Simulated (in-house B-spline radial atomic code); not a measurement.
# Db⁺: a fraction of an electron removed from 7s

The exact energy is linear between whole electron numbers. How far does B97-1 stray from that for Db⁺, with charge removed from 7s step by step?

The numbers are computed with in-house B-spline radial atomic code version 1 (non-relativistic B97-1, spin-polarised, spherical fractional occupations, point nucleus, basis-set limit), except any that are marked as measured or tabulated.

## (1) Starting point

- element: dubnium (Z = 105)
- charge: +1
- electrons: 104
- configuration: [Rn] 5f14 6d2 7s2
- Hamiltonian: non-relativistic
- nucleus: point

The outer shells:

[Rn] 5f14 6d2 7s2
```
[Rn] core
5f [↑↓][↑↓][↑↓][↑↓][↑↓][↑↓][↑↓]
6d [↑ ][↑ ][  ][  ][  ]
7s [↑↓]
```

Where spins are not typed, each open shell is filled with up spins first.

## (2) The start, at fraction 0

Settings of the run:

```ini
Z = 105
electrons = 104.0
configuration = [Rn] 5f14 6d2 7s2
hamiltonian = nr
method = b97_1
spin_polarised = True
```

Results of the run (chosen fields of its result record, rounded):

```text
{
  "status": "converged",
  "scf [iteration, energy, orbital gradient]": [
    [1, -35125.6338785, 1.45],
    [2, -35125.1527926, 0.438],
    [3, -35130.5660063, 0.0535],
    [4, -35130.6169115, 0.0155],
    [5, -35130.6177322, 0.00879],
    [6, -35130.6191985, 0.00389],
    [7, -35130.6195732, 0.000108],
    [8, -35130.6195735, 1.32e-05],
    [9, -35130.6195735, 2.54e-06],
    [10, -35130.6195735, 5.03e-07]
  ],
  "energy [hartree]": {"total": -35130.6195735, "kinetic": 35123.9354523, "nuclear": -83317.9161287, "coulomb": 13604.8915124, "exact_exchange": -112.519731035, "xc": -429.010678494},
  "orbitals [hartree, bohr; first row names the columns]": [
    ["name", "occ", "eps", "<r>", "<r^2>", "<1/r>", "r_max", "density_at_nucleus", "spin_orbit_zeta"],
    ["1s up", 1.0, -4864.0078, 0.014388, 0.0002765, 104.43, 0.0095586, 364600.0, "-"],
    ["1s down", 1.0, -4864.0078, 0.014388, 0.0002765, 104.43, 0.0095586, 364600.0, "-"],
    ["2s up", 1.0, -868.36017, 0.05992, 0.0042031, 24.909, 0.051524, 41436.0, "-"],
    ["2s down", 1.0, -868.35782, 0.05992, 0.0042031, 24.909, 0.051524, 41436.0, "-"],
    ["2p up", 3.0, -843.70925, 0.050458, 0.0030762, 24.956, 0.039816, "-", 116.35],
    ["2p down", 3.0, -843.70724, 0.050458, 0.0030762, 24.956, 0.039816, "-", 116.35],
    ["3s up", 1.0, -229.37966, 0.14766, 0.024816, 9.9278, 0.13811, 9831.6, "-"],
    ["3s down", 1.0, -229.37883, 0.14766, 0.024816, 9.9279, 0.13811, 9831.7, "-"],
    ["3p up", 3.0, -216.96605, 0.1396, 0.022499, 9.8986, 0.12905, "-", 27.04],
    ["3p down", 3.0, -216.96533, 0.1396, 0.022499, 9.8986, 0.12905, "-", 27.04],
    ["3d up", 5.0, -193.84486, 0.12032, 0.016815, 9.8641, 0.1, "-", 4.6221],
    ["3d down", 5.0, -193.84346, 0.12032, 0.016815, 9.8641, 0.1, "-", 4.6221],
    ["4s up", 1.0, -62.52996, 0.30775, 0.10639, 4.6192, 0.29606, 2791.1, "-"],
    ["4s down", 1.0, -62.528556, 0.30774, 0.10639, 4.6192, 0.29606, 2791.1, "-"],
    ["4p up", 3.0, -56.518037, 0.30521, 0.10537, 4.5504, 0.29175, "-", 7.4478],
    ["4p down", 3.0, -56.516501, 0.30521, 0.10537, 4.5505, 0.29175, "-", 7.4478],
    ["4d up", 5.0, -45.261751, 0.29727, 0.10123, 4.4193, 0.27779, "-", 1.1835],
    ["4d down", 5.0, -45.259572, 0.29727, 0.10123, 4.4193, 0.27779, "-", 1.1835],
    ["5s up", 1.0, -14.538358, 0.6136, 0.42018, 2.2296, 0.58797, 778.61, "-"],
    ["5s down", 1.0, -14.535457, 0.61364, 0.42022, 2.2294, 0.588, 778.37, "-"],
    ["5p up", 3.0, -11.99537, 0.6323, 0.44811, 2.1426, 0.59982, "-", 1.968],
    ["5p down", 3.0, -11.992465, 0.63233, 0.44813, 2.1423, 0.59986, "-", 1.9673],
    ["4f up", 7.0, -29.45226, 0.27681, 0.088335, 4.2259, 0.22959, "-", 0.27096],
    ["4f down", 7.0, -29.450768, 0.2768, 0.088332, 4.226, 0.22959, "-", 0.27097],
    ["5d up", 5.0, -7.431466, 0.68022, 0.52426, 1.9514, 0.62686, "-", 0.27052],
    ["5d down", 5.0, -7.4279997, 0.68018, 0.52411, 1.9512, 0.62694, "-", 0.27043],
    ["6s up", 1.0, -2.4058084, 1.3656, 2.0785, 0.94389, 1.2447, 143.74, "-"],
    ["6s down", 1.0, -2.3659279, 1.3588, 2.0582, 0.94994, 1.2403, 146.25, "-"],
    ["6p up", 3.0, -1.6450294, 1.5132, 2.5687, 0.84565, 1.3469, "-", 0.30608],
    ["6p down", 3.0, -1.5941993, 1.5059, 2.5458, 0.85148, 1.3402, "-", 0.31235],
    ["5f up", 7.0, -1.8171109, 0.84619, 0.84457, 1.5397, 0.6984, "-", 0.039546],
    ["5f down", 7.0, -1.8099497, 0.84281, 0.83638, 1.544, 0.69816, "-", 0.039758],
    ["6d up", 2.0, -0.51253411, 2.1233, 5.2163, 0.59826, 1.7183, "-", 0.022226],
    ["7s up", 1.0, -0.41095591, 3.4921, 13.625, 0.35511, 3.0948, 18.251, "-"],
    ["7s down", 1.0, -0.39583474, 3.5653, 14.184, 0.34522, 3.1575, 16.522, "-"]
  ],
  "sum_r [bohr^k]": {"-1": 793.504, "1": 58.81405, "2": 81.73402},
  "density_at_nucleus [bohr^-3]": 839202.2,
  "spin_density_at_nucleus [bohr^-3]": -0.687362,
  "mass_velocity [hartree]": -10570.85,
  "darwin [hartree]": 7370.661
}
```

Wall time 0.25 s (1 thread, shared host).

## (3) 0.06 electron removed from 7s

Settings of the run:

```ini
Z = 105
electrons = 103.94
configuration = [Rn] 5f14 6d2 7s1.94
hamiltonian = nr
method = b97_1
spin_polarised = True
```

From the record:

```text
{
  "status": "converged",
  "scf [iteration, energy, orbital gradient]": [
    [1, -35125.573576, 1.45],
    [2, -35125.0828643, 0.439],
    [3, -35130.5426499, 0.0534],
    [4, -35130.592913, 0.0154],
    [5, -35130.5937249, 0.00869],
    [6, -35130.5951565, 0.00387],
    [7, -35130.5955256, 0.000104],
    [8, -35130.5955258, 1.29e-05],
    [9, -35130.5955258, 2.64e-06],
    [10, -35130.5955258, 4.81e-07]
  ],
  "energy [hartree]": {"total": -35130.5955258, "kinetic": 35123.9126383, "nuclear": -83316.2158093, "coulomb": 13603.2260573, "exact_exchange": -112.516788341, "xc": -429.001623657},
  "orbitals [hartree, bohr; first row names the columns]": [
    ["name", "occ", "eps", "<r>"],
    ["1s up", 1.0, -4864.0239, 0.014388],
    ["1s down", 1.0, -4864.024, 0.014388],
    ["2s up", 1.0, -868.37627, 0.05992],
    ["2s down", 1.0, -868.3739, 0.05992],
    ["2p up", 3.0, -843.72535, 0.050458],
    ["2p down", 3.0, -843.72333, 0.050458],
    ["3s up", 1.0, -229.39575, 0.14766],
    ["3s down", 1.0, -229.3949, 0.14766],
    ["3p up", 3.0, -216.98215, 0.1396],
    ["3p down", 3.0, -216.98141, 0.1396],
    ["3d up", 5.0, -193.86095, 0.12032],
    ["3d down", 5.0, -193.85954, 0.12032],
    ["4s up", 1.0, -62.546058, 0.30775],
    ["4s down", 1.0, -62.544613, 0.30774],
    ["4p up", 3.0, -56.534133, 0.30521],
    ["4p down", 3.0, -56.532569, 0.30521],
    ["4d up", 5.0, -45.277846, 0.29727],
    ["4d down", 5.0, -45.275643, 0.29727],
    ["5s up", 1.0, -14.554452, 0.6136],
    ["5s down", 1.0, -14.55147, 0.61364],
    ["5p up", 3.0, -12.011459, 0.6323],
    ["5p down", 3.0, -12.008498, 0.63233],
    ["4f up", 7.0, -29.468352, 0.27681],
    ["4f down", 7.0, -29.466841, 0.2768],
    ["5d up", 5.0, -7.4475522, 0.68022],
    ["5d down", 5.0, -7.4440276, 0.68018],
    ["6s up", 1.0, -2.4218532, 1.3655],
    ["6s down", 1.0, -2.3816707, 1.3588],
    ["6p up", 3.0, -1.6610122, 1.5131],
    ["6p down", 3.0, -1.6099663, 1.5057],
    ["5f up", 7.0, -1.8331849, 0.84618],
    ["5f down", 7.0, -1.825937, 0.84279],
    ["6d up", 2.0, -0.52808059, 2.1204],
    ["7s up", 1.0, -0.42461738, 3.4774],
    ["7s down", 0.94, -0.40577843, 3.5547]
  ],
  "sum_r [bohr^k]": {"-1": 793.4878, "1": 58.56854, "2": 80.64},
  "energy_minus_base [hartree]": 0.0240476575
}
```

It took 0.25 s on 1 thread, shared host.

energy_minus_base is the energy less that of the reference run.

## (4) 0.19 electron removed from 7s

Settings of the run:

```ini
Z = 105
electrons = 103.81
configuration = [Rn] 5f14 6d2 7s1.81
hamiltonian = nr
method = b97_1
spin_polarised = True
```

From the record:

```text
{
  "status": "converged",
  "scf [iteration, energy, orbital gradient]": [
    [1, -35125.4280132, 1.45],
    [2, -35124.9159679, 0.441],
    [3, -35130.4899934, 0.0531],
    [4, -35130.5388312, 0.0151],
    [5, -35130.5396319, 0.00846],
    [6, -35130.5409843, 0.00384],
    [7, -35130.5413445, 9.29e-05],
    [8, -35130.5413446, 1.21e-05],
    [9, -35130.5413446, 2.2e-06],
    [10, -35130.5413446, 4.71e-07]
  ],
  "energy [hartree]": {"total": -35130.5413446, "kinetic": 35123.8613033, "nuclear": -83312.498433, "coulomb": 13599.5887617, "exact_exchange": -112.511002891, "xc": -428.981973722},
  "orbitals [hartree, bohr; first row names the columns]": [
    ["name", "occ", "eps", "<r>"],
    ["1s up", 1.0, -4864.0592, 0.014388],
    ["1s down", 1.0, -4864.0592, 0.014388],
    ["2s up", 1.0, -868.41148, 0.05992],
    ["2s down", 1.0, -868.40905, 0.05992],
    ["2p up", 3.0, -843.76056, 0.050458],
    ["2p down", 3.0, -843.7585, 0.050458],
    ["3s up", 1.0, -229.43093, 0.14766],
    ["3s down", 1.0, -229.43003, 0.14766],
    ["3p up", 3.0, -217.01732, 0.1396],
    ["3p down", 3.0, -217.01655, 0.1396],
    ["3d up", 5.0, -193.89612, 0.12032],
    ["3d down", 5.0, -193.89469, 0.12032],
    ["4s up", 1.0, -62.581245, 0.30775],
    ["4s down", 1.0, -62.57971, 0.30774],
    ["4p up", 3.0, -56.569315, 0.30521],
    ["4p down", 3.0, -56.56769, 0.30521],
    ["4d up", 5.0, -45.313027, 0.29727],
    ["4d down", 5.0, -45.310771, 0.29727],
    ["5s up", 1.0, -14.589631, 0.6136],
    ["5s down", 1.0, -14.586469, 0.61364],
    ["5p up", 3.0, -12.046625, 0.6323],
    ["5p down", 3.0, -12.043541, 0.63232],
    ["4f up", 7.0, -29.503528, 0.27681],
    ["4f down", 7.0, -29.501974, 0.2768],
    ["5d up", 5.0, -7.4827147, 0.68022],
    ["5d down", 5.0, -7.4790601, 0.68017],
    ["6s up", 1.0, -2.4569225, 1.3654],
    ["6s down", 1.0, -2.4160484, 1.3588],
    ["6p up", 3.0, -1.6959393, 1.5128],
    ["6p down", 3.0, -1.6443918, 1.5053],
    ["5f up", 7.0, -1.8683205, 0.84616],
    ["5f down", 7.0, -1.8608774, 0.84274],
    ["6d up", 2.0, -0.56200473, 2.114],
    ["7s up", 1.0, -0.45433654, 3.4468],
    ["7s down", 0.81, -0.42793656, 3.5314]
  ],
  "sum_r [bohr^k]": {"-1": 793.4524, "1": 58.04149, "2": 78.31424},
  "energy_minus_base [hartree]": 0.0782288406
}
```

It took 0.25 s on 1 thread, shared host.

## (5) 0.28 electron removed from 7s

Settings of the run:

```ini
Z = 105
electrons = 103.72
configuration = [Rn] 5f14 6d2 7s1.72
hamiltonian = nr
method = b97_1
spin_polarised = True
```

From the record:

```text
{
  "status": "converged",
  "scf [iteration, energy, orbital gradient]": [
    [1, -35125.3138308, 1.45],
    [2, -35124.7861198, 0.443],
    [3, -35130.4518438, 0.0529],
    [4, -35130.4996631, 0.0149],
    [5, -35130.5004641, 0.00829],
    [6, -35130.5017606, 0.00382],
    [7, -35130.5021148, 8.66e-05],
    [8, -35130.502115, 1.12e-05],
    [9, -35130.502115, 1.71e-06],
    [10, -35130.502115, 4.43e-07]
  ],
  "energy [hartree]": {"total": -35130.502115, "kinetic": 35123.8241906, "nuclear": -83309.898189, "coulomb": 13597.0476674, "exact_exchange": -112.507477531, "xc": -428.968306425},
  "orbitals [hartree, bohr; first row names the columns]": [
    ["name", "occ", "eps", "<r>"],
    ["1s up", 1.0, -4864.0839, 0.014388],
    ["1s down", 1.0, -4864.0838, 0.014388],
    ["2s up", 1.0, -868.43609, 0.05992],
    ["2s down", 1.0, -868.43363, 0.05992],
    ["2p up", 3.0, -843.78519, 0.050458],
    ["2p down", 3.0, -843.78309, 0.050458],
    ["3s up", 1.0, -229.45553, 0.14766],
    ["3s down", 1.0, -229.45459, 0.14766],
    ["3p up", 3.0, -217.04192, 0.1396],
    ["3p down", 3.0, -217.04112, 0.1396],
    ["3d up", 5.0, -193.92072, 0.12032],
    ["3d down", 5.0, -193.91926, 0.12032],
    ["4s up", 1.0, -62.605851, 0.30775],
    ["4s down", 1.0, -62.604252, 0.30774],
    ["4p up", 3.0, -56.593919, 0.30521],
    ["4p down", 3.0, -56.59225, 0.30521],
    ["4d up", 5.0, -45.33763, 0.29727],
    ["4d down", 5.0, -45.335335, 0.29727],
    ["5s up", 1.0, -14.614232, 0.6136],
    ["5s down", 1.0, -14.610941, 0.61364],
    ["5p up", 3.0, -12.071218, 0.6323],
    ["5p down", 3.0, -12.068046, 0.63232],
    ["4f up", 7.0, -29.528127, 0.27681],
    ["4f down", 7.0, -29.526543, 0.2768],
    ["5d up", 5.0, -7.5073047, 0.68022],
    ["5d down", 5.0, -7.5035572, 0.68016],
    ["6s up", 1.0, -2.4814463, 1.3653],
    ["6s down", 1.0, -2.4400595, 1.3588],
    ["6p up", 3.0, -1.7203583, 1.5126],
    ["6p down", 3.0, -1.668433, 1.5051],
    ["5f up", 7.0, -1.8928918, 0.84614],
    ["5f down", 7.0, -1.8853071, 0.84271],
    ["6d up", 2.0, -0.58567732, 2.1095],
    ["7s up", 1.0, -0.47498194, 3.4263],
    ["7s down", 0.72, -0.44394306, 3.515]
  ],
  "sum_r [bohr^k]": {"-1": 793.4276, "1": 57.68045, "2": 76.73891},
  "energy_minus_base [hartree]": 0.117458518
}
```

Wall time 0.25 s (1 thread, shared host).

## (6) 0.5 electron removed from 7s

Settings of the run:

```ini
Z = 105
electrons = 103.5
configuration = [Rn] 5f14 6d2 7s1.5
hamiltonian = nr
method = b97_1
spin_polarised = True
```

From the record:

```text
{
  "status": "converged",
  "scf [iteration, energy, orbital gradient]": [
    [1, -35124.9813848, 1.45],
    [2, -35124.4154242, 0.448],
    [3, -35130.3522275, 0.0524],
    [4, -35130.3974984, 0.0144],
    [5, -35130.3983467, 0.0078],
    [6, -35130.3995031, 0.00377],
    [7, -35130.3998434, 7.23e-05],
    [8, -35130.3998435, 7.91e-06],
    [9, -35130.3998435, 1.03e-06]
  ],
  "energy [hartree]": {"total": -35130.3998435, "kinetic": 35123.7279562, "nuclear": -83303.450223, "coulomb": 13590.7572869, "exact_exchange": -112.500548914, "xc": -428.934314643},
  "orbitals [hartree, bohr; first row names the columns]": [
    ["name", "occ", "eps", "<r>"],
    ["1s up", 1.0, -4864.1451, 0.014388],
    ["1s down", 1.0, -4864.1449, 0.014388],
    ["2s up", 1.0, -868.49712, 0.05992],
    ["2s down", 1.0, -868.49456, 0.05992],
    ["2p up", 3.0, -843.84622, 0.050458],
    ["2p down", 3.0, -843.84406, 0.050458],
    ["3s up", 1.0, -229.51652, 0.14766],
    ["3s down", 1.0, -229.51547, 0.14766],
    ["3p up", 3.0, -217.1029, 0.1396],
    ["3p down", 3.0, -217.10203, 0.1396],
    ["3d up", 5.0, -193.9817, 0.12032],
    ["3d down", 5.0, -193.98018, 0.12032],
    ["4s up", 1.0, -62.666849, 0.30775],
    ["4s down", 1.0, -62.665082, 0.30774],
    ["4p up", 3.0, -56.654909, 0.30521],
    ["4p down", 3.0, -56.653126, 0.30521],
    ["4d up", 5.0, -45.398619, 0.29727],
    ["4d down", 5.0, -45.396224, 0.29727],
    ["5s up", 1.0, -14.675219, 0.61359],
    ["5s down", 1.0, -14.671597, 0.61364],
    ["5p up", 3.0, -12.132185, 0.6323],
    ["5p down", 3.0, -12.128785, 0.63232],
    ["4f up", 7.0, -29.589104, 0.27681],
    ["4f down", 7.0, -29.587441, 0.2768],
    ["5d up", 5.0, -7.5682648, 0.68022],
    ["5d down", 5.0, -7.5642774, 0.68015],
    ["6s up", 1.0, -2.5422479, 1.365],
    ["6s down", 1.0, -2.4994663, 1.3588],
    ["6p up", 3.0, -1.7808804, 1.5119],
    ["6p down", 3.0, -1.7279146, 1.5046],
    ["5f up", 7.0, -1.9538068, 0.8461],
    ["5f down", 7.0, -1.9458488, 0.84262],
    ["6d up", 2.0, -0.6441532, 2.0979],
    ["7s up", 1.0, -0.52550403, 3.3788],
    ["7s down", 0.5, -0.48694777, 3.4734]
  ],
  "sum_r [bohr^k]": {"-1": 793.3662, "1": 56.81104, "2": 73.00583},
  "energy_minus_base [hartree]": 0.21973002
}
```

Wall time 0.23 s (1 thread, shared host).

## (7) 0.56 electron removed from 7s

Settings of the run:

```ini
Z = 105
electrons = 103.44
configuration = [Rn] 5f14 6d2 7s1.44
hamiltonian = nr
method = b97_1
spin_polarised = True
```

From the record:

```text
{
  "status": "converged",
  "scf [iteration, energy, orbital gradient]": [
    [1, -35124.8758002, 1.45],
    [2, -35124.2989758, 0.45],
    [3, -35130.3233345, 0.0522],
    [4, -35130.3679058, 0.0142],
    [5, -35130.3687802, 0.00765],
    [6, -35130.3698978, 0.00375],
    [7, -35130.3702345, 6.79e-05],
    [8, -35130.3702345, 9.24e-06],
    [9, -35130.3702345, 1.8e-06],
    [10, -35130.3702345, 3.86e-07]
  ],
  "energy [hartree]": {"total": -35130.3702345, "kinetic": 35123.6998217, "nuclear": -83301.6673051, "coulomb": 13589.0210833, "exact_exchange": -112.499077027, "xc": -428.924757458},
  "orbitals [hartree, bohr; first row names the columns]": [
    ["name", "occ", "eps", "<r>"],
    ["1s up", 1.0, -4864.162, 0.014388],
    ["1s down", 1.0, -4864.1618, 0.014388],
    ["2s up", 1.0, -868.51399, 0.05992],
    ["2s down", 1.0, -868.51139, 0.05992],
    ["2p up", 3.0, -843.8631, 0.050458],
    ["2p down", 3.0, -843.8609, 0.050458],
    ["3s up", 1.0, -229.53337, 0.14766],
    ["3s down", 1.0, -229.53229, 0.14766],
    ["3p up", 3.0, -217.11976, 0.1396],
    ["3p down", 3.0, -217.11887, 0.1396],
    ["3d up", 5.0, -193.99855, 0.12032],
    ["3d down", 5.0, -193.99701, 0.12032],
    ["4s up", 1.0, -62.683708, 0.30775],
    ["4s down", 1.0, -62.681893, 0.30774],
    ["4p up", 3.0, -56.671766, 0.30521],
    ["4p down", 3.0, -56.669949, 0.30521],
    ["4d up", 5.0, -45.415475, 0.29727],
    ["4d down", 5.0, -45.413052, 0.29727],
    ["5s up", 1.0, -14.692073, 0.61359],
    ["5s down", 1.0, -14.688355, 0.61364],
    ["5p up", 3.0, -12.149033, 0.6323],
    ["5p down", 3.0, -12.145568, 0.63231],
    ["4f up", 7.0, -29.605957, 0.27681],
    ["4f down", 7.0, -29.604271, 0.2768],
    ["5d up", 5.0, -7.5851108, 0.68022],
    ["5d down", 5.0, -7.5810541, 0.68015],
    ["6s up", 1.0, -2.5590485, 1.3649],
    ["6s down", 1.0, -2.5158475, 1.3588],
    ["6p up", 3.0, -1.7975983, 1.5118],
    ["6p down", 3.0, -1.7443214, 1.5045],
    ["5f up", 7.0, -1.9706395, 0.84609],
    ["5f down", 7.0, -1.9625719, 0.84259],
    ["6d up", 2.0, -0.66024586, 2.0946],
    ["7s up", 1.0, -0.53924435, 3.3665],
    ["7s down", 0.44, -0.50015394, 3.4616]
  ],
  "sum_r [bohr^k]": {"-1": 793.3492, "1": 56.57724, "2": 72.01725},
  "energy_minus_base [hartree]": 0.249338925
}
```

It took 0.25 s on 1 thread, shared host.

(Continued in part 2 of 2.)
